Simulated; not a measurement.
# TiO2 (Rutile): field gradients as cell or settings change, part 2 of 3

Aim: follow the field gradients at the nuclei of TiO2 (Rutile) through further changes. Planned: ions relaxed at fixed cell; a check of xc_grid with shift with hubbard; functional r2SCAN at the relaxed positions; z stretched by -3 %, ions relaxed.

DFT, PBE, plane-wave PAW, default files, scalar-relativistic, frozen cores, as far as a step names no other.

## (3) Trying other settings (basis.xc_grid = 2, kpoints.mp_grid.shift = [0.5, 0.5, 0.5], hamiltonian.hubbard changed)

The input, input.yaml:

```yaml
crystal:
  lattice:
    - [4.594, 0.0, 0.0]
    - [0.0, 4.594, 0.0]
    - [0.0, 0.0, 2.959]
  atoms:
    - { symbol: Ti, position: [0.0, 0.0, 0.0] }
    - { symbol: Ti, position: [0.5, 0.5, 0.5] }
    - { symbol: O, position: [0.306, 0.306, 0.0] }
    - { symbol: O, position: [0.194, 0.806, 0.5] }
    - { symbol: O, position: [0.694, 0.694, 0.0] }
    - { symbol: O, position: [0.806, 0.194, 0.5] }
kpoints:
  mp_grid: { grid: [7, 7, 10], shift: [0.5, 0.5, 0.5] }
scf:
  occupations: { method: fermi_dirac, width: 0.02 }
hamiltonian:
  xc: pbe
  pseudopotentials: { kind: paw, frozen_core: stored }
  hubbard: { sites: [{ species: Ti, l: d, u_eff: 4.0 }], double_counting: amf }
output:
  forces: true
  stress: true
  populations: true
  efg: { quadrupole_moments_barn: { Ti: 0.247, O: -0.02558 } }
basis:
  xc_grid: 2
```

Launch:

```console
$ dft run input.yaml --threads 1 --pin off --max-ram 3072MiB --backend cpu --events-out ev --progress --plain --runs-dir out
```

Log:

```text
Warning: RAYON_NUM_THREADS=1 ignored (pool sized by the plan → 1); use --threads N
Ti: projections on atomic orbitals take those of the free atom [Ne] 3s2 3p6 3d2 4s2, of charge +0.00 (hamiltonian.pseudopotentials.projection_atoms); the dataset's partial waves leave at most 4.1e-7 of an orbital's norm unspanned inside its sphere
O: projections on atomic orbitals take those of the free atom [He] 2s2 2p4, of charge +0.00 (hamiltonian.pseudopotentials.projection_atoms); the dataset's partial waves leave at most 1.9e-8 of an orbital's norm unspanned inside its sphere
Engine: dft, x86_64-unknown-linux-gnu
Pseudopotentials: kind: paw
Pseudopotential: Ti, paw, valence charge 12, recommended cutoff 420 eV (normal), Ti.paw
Pseudopotential: O, paw, valence charge 6, recommended cutoff 420 eV (normal), O.paw
Functional definition: PBE
  parameter kappa = 0.804
  parameter beta = 0.06672455060314922
  exchange = pbe_x(kappa = kappa, mu = beta*pi^2/3)
  correlation = pbe_c(beta = beta)
Crystal: 6 atoms, lattice volume = 62.449 Å³
Basis set: ecut = 420 eV, 1217 PW (Γ), exchange–correlation on 64×64×40 points (8 copies of the dense FFT grid, shifted against one another)
Bands: 30, of which v1, the nominal top of the filled ones, is band 24 counted from 1 (23 counted from 0)
Symmetry: 16 space group operations
Space group: P42/mnm (ITA 136), of the structure as read, at distance tolerance 4.0e-5 Å
k-points: 50 of 490
Non-local potential: Ti, projectors of the file, l = 0: 3, l = 1: 2, l = 2: 3, l = 3: 1
Non-local potential: O, projectors of the file, l = 0: 2, l = 1: 2, l = 2: 1
PAW form: soft (Blöchl's): semilocal exchange-correlation on the pseudo side does not see the compensation charge
PAW one-centre angular grid: Ti, 590 points (default); XC on 64 Gauss nodes
PAW one-centre angular grid: O, 110 points (default); XC on 64 Gauss nodes
Initial density: superposition of atomic densities (chi_scale 0.1, normalization cell, long waves of neutral atoms under a Hubbard term (reshape's long-wave potential 0.00 eV rms, cloud 2.26 Å wide))
Initial wavefunctions: pseudopotential atomic-orbital guess
Functional: x = pbe(κ = 0.804, μ = 0.2195149727645171), c = pbe(β = 0.06672455060314922)
SCF iter   1: F=—  HF=-7277.587219 eV  |F-HF|=—  |Δ(HF+E_count)|=         —  Δρ=6.62e-2  dr2=2.64e0  ethr=3.10e-3  ⟨swp⟩=5.4  Hψ=6005  notcnv=0
preconditioner: auto → Resta (q_TF=auto, 2.611 Å⁻¹)  ε∞=8.5  [insulator: Δε(μ)=2.309 eV  Ē_g=9.703 eV  σ=0.020 eV  W_gap=1.00  n_scr=18 (ndim 8)  ℏωp=26.6 eV  f_vac=0.000  D(μ)=0.00/eV (n_scr^D=0)  ε∞_Penn≈8.5]
SCF iter   2: F=—  HF=-7277.452225 eV  |F-HF|=—  |Δ(HF+E_count)|=   1.35e-1  Δρ=4.19e-2  dr2=8.57e-1  ethr=3.10e-3  ⟨swp⟩=2.0  Hψ=2721  notcnv=0  defer=76
SCF iter   3: F=—  HF=-7277.451918 eV  |F-HF|=—  |Δ(HF+E_count)|=   3.07e-4  Δρ=2.45e-2  dr2=3.82e-1  ethr=1.79e-3  ⟨swp⟩=2.0  Hψ=2247  notcnv=0  defer=76
SCF iter   4: F=—  HF=-7277.451707 eV  |F-HF|=—  |Δ(HF+E_count)|=   2.11e-4  Δρ=5.51e-3  dr2=1.52e-2  ethr=7.96e-4  ⟨swp⟩=2.2  Hψ=2547  notcnv=0  defer=75
SCF iter   5: F=—  HF=-7277.461082 eV  |F-HF|=—  |Δ(HF+E_count)|=   9.37e-3  Δρ=1.50e-3  dr2=1.46e-3  ethr=3.16e-5  ⟨swp⟩=2.1  Hψ=2349  notcnv=0  defer=75
SCF iter   6: F=—  HF=-7277.462542 eV  |F-HF|=—  |Δ(HF+E_count)|=   1.46e-3  Δρ=3.27e-4  dr2=6.89e-5  ethr=3.03e-6  ⟨swp⟩=2.0  Hψ=2181  notcnv=0  defer=75
SCF iter   7: F=—  HF=-7277.462621 eV  |F-HF|=—  |Δ(HF+E_count)|=   7.91e-5  Δρ=6.29e-5  dr2=2.31e-6  ethr=1.43e-7  ⟨swp⟩=2.0  Hψ=2267  notcnv=0  defer=73
SCF iter   8: F=-7277.462624 eV  HF=-7277.462624 eV  |F-HF|=8.29e-8  |Δ(HF+E_count)|=   2.80e-6  Δρ=1.35e-5  dr2=9.32e-8  ethr=2.08e-10  ⟨swp⟩=7.7  Hψ=7176  notcnv=0
SCF 1 converged in 8 iterations: F = -7277.462624 eV  dr2 = 9.32e-8
SCF converged after 8 iterations
Free energy (F): -7277.462624 eV
Harris-Foulkes:  -7277.462624 eV  (|F-HF|=8.29e-8)
Internal energy: -7277.462624 eV  (E = F + TS)
E sigma→0 (E₀):  -7277.462624 eV
Fermi energy:    10.197762 eV
--- Per-component energies (eV) ---
  E_band       = -390.808633
  E_kinetic    = 1247.777404
  E_local      = -3091.140576  (includes V_loc(G=0)·N_el)
  E_nonlocal   = 196.589763
  E_hartree    = 1178.299429
  E_xc         = -492.942465
  E_vxc        = -624.322866  (∫ρ·V_xc dr)
  E_hubbard    = -0.220143  (on-site DFT+U / exact-exchange correction)
  E_vhub       = -0.440267  (the Hubbard potential's part of the band-sum identity)
  E_paw        = -2722.156142  (= ΣΔE_a)
  E_vpaw       = -475.879600  (= ΣTr[D̂ρ^β])
  E_aug_tail   = 0.010063  (compensation charges beyond the density's cutoff)
  E_ewald      = -3593.679957
  E_smearing   = -0.000000  (= −TS)
  E_closure    = -0.000000  (closes the sum)
  Σ components = -7277.462624   (vs F -7277.462624, Δ=0.00e0)
DFT+U double counting: amf (around mean field; hamiltonian.hubbard.double_counting)
--- Forces (eV/Å), atoms counted from 1 ---
  atom   1  Ti     0.00000000    -0.00000000     0.00000000
  atom   2  Ti     0.00000000     0.00000000     0.00000000
  atom   3  O     -0.15294226    -0.15294226     0.00000000
  atom   4  O      0.15294226    -0.15294226     0.00000000
  atom   5  O      0.15294226     0.15294226     0.00000000
  atom   6  O     -0.15294226     0.15294226     0.00000000
  max |Σ_I F_I| component: 2.78e-17 eV/Å
--- Stress (GPa, compression-positive) ---
        5.270192       0.000000       0.000000
        0.000000       5.270192       0.000000
        0.000000       0.000000       5.975520
  P = ⅓ Tr σ = 5.5053 GPa (55.053 kbar)
--- PAW observables at the nuclei: V_zz in 10²¹ V/m², potentials from the cell's mean, atoms counted from 1 ---
  atom   1  Ti V_zz =    -2.966123   η = 0.4312   by run symmetry: allowed   C_q = -17.7150 MHz
            electrostatic potential = -2527.151144 V   contact ρ = none
  atom   2  Ti V_zz =    -2.966123   η = 0.4312   by run symmetry: allowed   C_q = -17.7150 MHz
            electrostatic potential = -2527.151144 V   contact ρ = none
  atom   3  O  V_zz =    -3.033218   η = 0.8513   by run symmetry: allowed   C_q = +1.8761 MHz
            electrostatic potential = -624.764114 V   contact ρ = none
  atom   4  O  V_zz =    -3.033218   η = 0.8513   by run symmetry: allowed   C_q = +1.8761 MHz
            electrostatic potential = -624.764114 V   contact ρ = none
  atom   5  O  V_zz =    -3.033218   η = 0.8513   by run symmetry: allowed   C_q = +1.8761 MHz
            electrostatic potential = -624.764114 V   contact ρ = none
  atom   6  O  V_zz =    -3.033218   η = 0.8513   by run symmetry: allowed   C_q = +1.8761 MHz
            electrostatic potential = -624.764114 V   contact ρ = none
--- Band table (eV; the first three rows and the last of 50) ---
  k-point 0: bands = ["-47.6924", "-47.6763", "-24.0182", "-24.0105", "-23.8583", "-23.8498", "-23.8174", "-23.7848", "-9.0107", "-7.9413", "-7.2066", "-7.1674", "3.5177", "3.8045", "4.3990", "5.1171", "5.1284", "6.5571", "6.6619", "7.0907", "8.2223", "8.4835", "8.5946", "9.0885", "11.3793", "11.7395", "11.7895", "11.8967", "11.9313", "13.4373"]
  k-point 1: bands = ["-47.6843", "-47.6697", "-23.9963", "-23.9898", "-23.9014", "-23.8769", "-23.8491", "-23.8464", "-8.8076", "-7.8183", "-7.3132", "-7.2776", "3.7807", "4.0147", "4.5851", "5.0143", "5.0391", "6.4721", "6.9323", "6.9871", "7.5069", "8.2320", "8.2571", "8.9702", "11.6576", "11.7451", "11.9030", "12.1056", "12.1286", "13.6415"]
  k-point 2: bands = ["-47.6707", "-47.6592", "-24.0365", "-24.0144", "-23.9587", "-23.9505", "-23.8469", "-23.8425", "-8.4594", "-7.6417", "-7.4750", "-7.4530", "4.2172", "4.3499", "4.8189", "5.0065", "5.2206", "5.7870", "6.5564", "7.3046", "7.3507", "7.6665", "7.7252", "8.6843", "11.5603", "11.9700", "12.2919", "12.4146", "12.4668", "13.3563"]
  k-point 49: bands = ["-47.6452", "-47.6452", "-24.2372", "-24.2372", "-23.8833", "-23.8833", "-23.8538", "-23.8538", "-7.8224", "-7.8224", "-7.5127", "-7.5127", "4.4635", "4.4635", "4.6051", "4.6051", "5.5500", "5.5500", "6.4223", "6.4223", "7.8762", "7.8762", "8.4307", "8.4307", "11.9564", "11.9564", "12.5327", "12.5327", "12.6260", "12.6260"]
Occupation matrices written to <dir>
--- Löwdin populations: 6 sites ---
  site symbol       q [e]
     0     Ti     10.6246
     1     Ti     10.6246
     2      O      6.6481
     3      O      6.6481
     4      O      6.6481
     5      O      6.6481
  spilling = 0.003300 (of n_electrons = 48.000000)
```

Run time: 30 s. Hardware: 1 thread of Intel Xeon at 2.50GHz (Skylake/Cascade Lake), shared host; peak memory 0.45 GiB.

The run ends with gap on the mesh 2.24 eV, largest force 0.216 eV/Å, pressure 5.5 GPa.

Beside the values of step 1 (V_zz in 10²¹ V/m²):

```
site       atoms  V_zz, PBE, rigid cores  V_zz, new settings  η, PBE, rigid cores  η, new settings
  Ti        1, 2                   -2.80               -2.97                 0.49             0.43
   O  3, 4, 5, …                    2.41               -3.03                 0.89             0.85
```

The sizes of the gradients above 0.15 moved by 26 % at O (2.41 to -3.03), with a change of sign at O (η is near 1 before and after, so this only swaps two nearly equal components).

## (4) Functional r2SCAN at the relaxed positions

The input, input.yaml:

```yaml
crystal:
  lattice:
    - [4.594, 0.0, 0.0]
    - [0.0, 4.594, 0.0]
    - [0.0, 0.0, 2.959]
  atoms:
    - { symbol: Ti, position: [0.0, 0.0, 0.0] }
    - { symbol: Ti, position: [0.5, 0.5, 0.5] }
    - { symbol: O, position: [0.3042802921, 0.3042802921, 0.0] }
    - { symbol: O, position: [0.1957197079, 0.8042802921, 0.5] }
    - { symbol: O, position: [0.6957197079, 0.6957197079, 0.0] }
    - { symbol: O, position: [0.8042802921, 0.1957197079, 0.5] }
kpoints:
  mp_grid: { grid: [7, 7, 10] }
scf:
  occupations: { method: fermi_dirac, width: 0.02 }
hamiltonian:
  xc: r2scan
  pseudopotentials: { kind: paw, frozen_core: stored }
output:
  forces: true
  stress: true
  populations: true
  efg: { quadrupole_moments_barn: { Ti: 0.247, O: -0.02558 } }
```

Launch:

```console
$ dft run input.yaml --threads 1 --pin off --max-ram 3072MiB --backend cpu --events-out ev --progress --plain --runs-dir out
```

Log:

```text
Warning: RAYON_NUM_THREADS=1 ignored (pool sized by the plan → 1); use --threads N
[... 2 set-up lines as earlier in the session ...]
Pseudopotential: Ti, paw, valence charge 12, recommended cutoff 500 eV (meta_gga), Ti.paw
Pseudopotential: O, paw, valence charge 6, recommended cutoff 500 eV (meta_gga), O.paw
Functional definition: r2SCAN
  parameter k0 = 0.174
  parameter k1 = 0.065
  parameter a1 = 4.9479
  exchange = r2scan_x(k0 = k0, k1 = k1, a1 = a1)
  correlation = r2scan_c
Crystal: 6 atoms, lattice volume = 62.449 Å³
Basis set: ecut = 500 eV, 1559 PW (Γ), exchange–correlation on 144×144×96 points (64 copies of the dense FFT grid, shifted against one another)
Bands: 30, of which v1, the nominal top of the filled ones, is band 24 counted from 1 (23 counted from 0)
[... 2 set-up lines as earlier in the session ...]
k-points: 60 of 490
[... 3 set-up lines as earlier in the session ...]
PAW frozen core: Ti, as the file was generated: the input asks for it (`frozen_core: stored`)
PAW frozen core: O, as the file was generated: the input asks for it (`frozen_core: stored`)
PAW one-centre angular grid: Ti, 590 points (default); XC on 160 Gauss nodes
PAW one-centre angular grid: O, 302 points (default); XC on 160 Gauss nodes
[... 2 set-up lines as earlier in the session ...]
Functional: x = r2scan, c = r2scan; τ floored in thin density (d = 2e-4 eV/Å³)
SCF iter   1: F=—  HF=-7292.561500 eV  |F-HF|=—  |Δ(HF+E_count)|=         —  Δρ=2.72e-2  dr2=5.41e-1  dr2_τ=3.86e-1  ethr=1.77e-3  ⟨swp⟩=5.9  Hψ=7426  notcnv=0
preconditioner: auto → Resta (q_TF=auto, 2.611 Å⁻¹)  ε∞=7.4  [insulator: Δε(μ)=2.712 eV  Ē_g=10.541 eV  σ=0.020 eV  W_gap=1.00  n_scr=18 (ndim 8)  ℏωp=26.6 eV  f_vac=0.016  D(μ)=0.00/eV (n_scr^D=0)  ε∞_Penn≈7.4]
SCF iter   2: F=—  HF=-7292.585333 eV  |F-HF|=—  |Δ(HF+E_count)|=   2.38e-2  Δρ=1.21e-2  dr2=4.36e-2  dr2_τ=2.79e-2  ethr=1.13e-3  ⟨swp⟩=3.0  Hψ=3958  notcnv=0  defer=83
SCF iter   3: F=—  HF=-7292.580050 eV  |F-HF|=—  |Δ(HF+E_count)|=   5.28e-3  Δρ=4.01e-3  dr2=6.05e-3  dr2_τ=5.33e-4  ethr=9.09e-5  ⟨swp⟩=2.0  Hψ=2954  notcnv=0  defer=83
SCF iter   4: F=—  HF=-7292.579877 eV  |F-HF|=—  |Δ(HF+E_count)|=   1.73e-4  Δρ=1.15e-3  dr2=4.29e-4  dr2_τ=1.03e-4  ethr=1.26e-5  ⟨swp⟩=2.0  Hψ=2704  notcnv=0  defer=83
SCF iter   5: F=—  HF=-7292.579929 eV  |F-HF|=—  |Δ(HF+E_count)|=   5.17e-5  Δρ=1.78e-4  dr2=2.17e-5  dr2_τ=1.42e-6  ethr=8.94e-7  ⟨swp⟩=2.1  Hψ=2764  notcnv=0  defer=83
SCF iter   6: F=—  HF=-7292.579934 eV  |F-HF|=—  |Δ(HF+E_count)|=   4.61e-6  Δρ=5.20e-5  dr2=2.27e-6  dr2_τ=1.17e-7  ethr=4.52e-8  ⟨swp⟩=2.0  Hψ=3164  notcnv=0  defer=83
SCF iter   7: F=—  HF=-7292.579934 eV  |F-HF|=—  |Δ(HF+E_count)|=   8.11e-9  Δρ=2.11e-5  dr2=3.27e-7  dr2_τ=1.64e-8  ethr=4.72e-9  ⟨swp⟩=2.1  Hψ=2488  notcnv=0  defer=83
SCF iter   8: F=-7292.579934 eV  HF=-7292.579934 eV  |F-HF|=2.33e-9  |Δ(HF+E_count)|=   2.94e-8  Δρ=2.57e-6  dr2=4.59e-9  dr2_τ=8.69e-11  ethr=2.08e-10  ⟨swp⟩=8.7  Hψ=6813  notcnv=0
SCF 1 converged in 8 iterations: F = -7292.579934 eV  dr2 = 4.59e-9
SCF converged after 8 iterations
Free energy (F): -7292.579934 eV
Harris-Foulkes:  -7292.579934 eV  (|F-HF|=2.33e-9)
Internal energy: -7292.579934 eV  (E = F + TS)
E sigma→0 (E₀):  -7292.579934 eV
Fermi energy:    9.907664 eV
--- Per-component energies (eV) ---
  E_band       = -441.391226
  E_kinetic    = 1250.916728
  E_local      = -3077.426177  (includes V_loc(G=0)·N_el)
  E_nonlocal   = 191.289285
  E_hartree    = 1169.588664
  E_xc         = -482.836334
  E_vxc        = -693.125946  (∫ρ·V_xc dr)
  E_paw        = -2747.372587  (= ΣΔE_a)
  E_vpaw       = -497.817505  (= ΣTr[D̂ρ^β])
  E_aug_tail   = 0.004745  (compensation charges beyond the density's cutoff)
  E_vtau       = 45.590367  (kinetic-family band-sum trace: ∫τ·v_τ [+ j·A + Jᵃ·Aᵃ] dr)
  E_ewald      = -3596.744257
  E_smearing   = -0.000000  (= −TS)
  E_closure    = -0.000000  (closes the sum)
  Σ components = -7292.579934   (vs F -7292.579934, Δ=0.00e0)
--- Forces (eV/Å), atoms counted from 1 ---
  atom   1  Ti    -0.00000000    -0.00000000     0.00000000
  atom   2  Ti     0.00000000     0.00000000     0.00000000
  atom   3  O      0.03565053     0.03565053     0.00000000
  atom   4  O     -0.03565053     0.03565053     0.00000000
  atom   5  O     -0.03565053    -0.03565053     0.00000000
  atom   6  O      0.03565053    -0.03565053     0.00000000
  max |Σ_I F_I| component: 1.39e-17 eV/Å
--- Stress (GPa, compression-positive) ---
       -0.180151       0.000000       0.000000
        0.000000      -0.180151       0.000000
        0.000000       0.000000      -0.932761
  P = ⅓ Tr σ = -0.4310 GPa (-4.310 kbar)
--- PAW observables at the nuclei: V_zz in 10²¹ V/m², potentials from the cell's mean, atoms counted from 1 ---
  atom   1  Ti V_zz =    -2.198139   η = 0.1124   by run symmetry: allowed   C_q = -13.1282 MHz
            electrostatic potential = -2526.069882 V   contact ρ = none
  atom   2  Ti V_zz =    -2.198139   η = 0.1124   by run symmetry: allowed   C_q = -13.1282 MHz
            electrostatic potential = -2526.069882 V   contact ρ = none
  atom   3  O  V_zz =    -2.762680   η = 0.8753   by run symmetry: allowed   C_q = +1.7088 MHz
            electrostatic potential = -624.823709 V   contact ρ = none
  atom   4  O  V_zz =    -2.762680   η = 0.8753   by run symmetry: allowed   C_q = +1.7088 MHz
            electrostatic potential = -624.823709 V   contact ρ = none
  atom   5  O  V_zz =    -2.762680   η = 0.8753   by run symmetry: allowed   C_q = +1.7088 MHz
            electrostatic potential = -624.823709 V   contact ρ = none
  atom   6  O  V_zz =    -2.762680   η = 0.8753   by run symmetry: allowed   C_q = +1.7088 MHz
            electrostatic potential = -624.823709 V   contact ρ = none
--- Band table (eV; the first three rows and the last of 60) ---
  k-point 0: bands = ["-50.3730", "-50.3555", "-25.6280", "-25.6280", "-25.4516", "-25.4516", "-25.4057", "-25.3700", "-10.4406", "-9.2886", "-8.5366", "-8.5366", "2.9356", "3.3129", "3.7994", "4.8576", "4.8576", "6.1742", "6.1742", "6.7278", "8.0497", "8.3240", "8.3240", "8.8105", "11.0122", "11.3279", "11.5416", "11.6461", "11.6461", "13.5207"]
  k-point 1: bands = ["-50.3687", "-50.3521", "-25.6161", "-25.6161", "-25.4497", "-25.4497", "-25.4497", "-25.4164", "-10.3352", "-9.2283", "-8.5877", "-8.5877", "3.0815", "3.4229", "3.9169", "4.7392", "4.7392", "6.3899", "6.3899", "6.4247", "7.6336", "8.1264", "8.1264", "8.7553", "11.2620", "11.4208", "11.4788", "11.7707", "11.7707", "13.6488"]
  k-point 2: bands = ["-50.3575", "-50.3433", "-25.5841", "-25.5841", "-25.5630", "-25.5361", "-25.4454", "-25.4454", "-10.0480", "-9.0796", "-8.7208", "-8.7208", "3.4777", "3.7126", "4.2635", "4.5997", "4.5997", "5.7419", "6.7554", "6.7869", "6.7869", "7.6150", "7.6150", "8.5277", "11.3820", "11.6025", "11.7446", "12.0806", "12.0806", "13.4102"]
  k-point 59: bands = ["-50.3240", "-50.3240", "-25.8456", "-25.8435", "-25.4806", "-25.4780", "-25.4559", "-25.4557", "-9.2228", "-9.1518", "-8.8763", "-8.8024", "3.8256", "4.0236", "4.1615", "4.3036", "5.0878", "5.2484", "5.9735", "6.0085", "7.4254", "7.4689", "8.0255", "8.0824", "11.5388", "11.7598", "12.3390", "12.3847", "12.3930", "12.5761"]
--- Löwdin populations: 6 sites ---
  site symbol       q [e]
     0     Ti     10.5387
     1     Ti     10.5387
     2      O      6.6897
     3      O      6.6897
     4      O      6.6897
     5      O      6.6897
  spilling = 0.003413 (of n_electrons = 48.000000)
```

Wall time 44 s (1 thread of Intel Xeon at 2.50GHz (Skylake/Cascade Lake), shared host); peak memory 0.55 GiB.

The run ends with gap on the mesh 2.20 eV, largest force 0.050 eV/Å, pressure -0.4 GPa.

What changed since step 2 (V_zz in 10²¹ V/m²):

```csv
site,atoms,"V_zz, PBE, rigid cores","V_zz, r2SCAN, rigid cores","η, PBE, rigid cores","η, r2SCAN, rigid cores"
Ti,"1, 2",-2.15,-2.20,0.10,0.11
O,"3, 4, 5, …",2.48,-2.76,1.00,0.88
```

The sizes of the gradients above 0.15 moved by 11 % at O (2.48 to -2.76), with a change of sign at O (η is near 1 before and after, so this only swaps two nearly equal components). The cutoff follows the datasets, from 420 to 500 eV. With rigid cores the core electrons don't respond to the crystal's field.

[end of part 2 of 3]
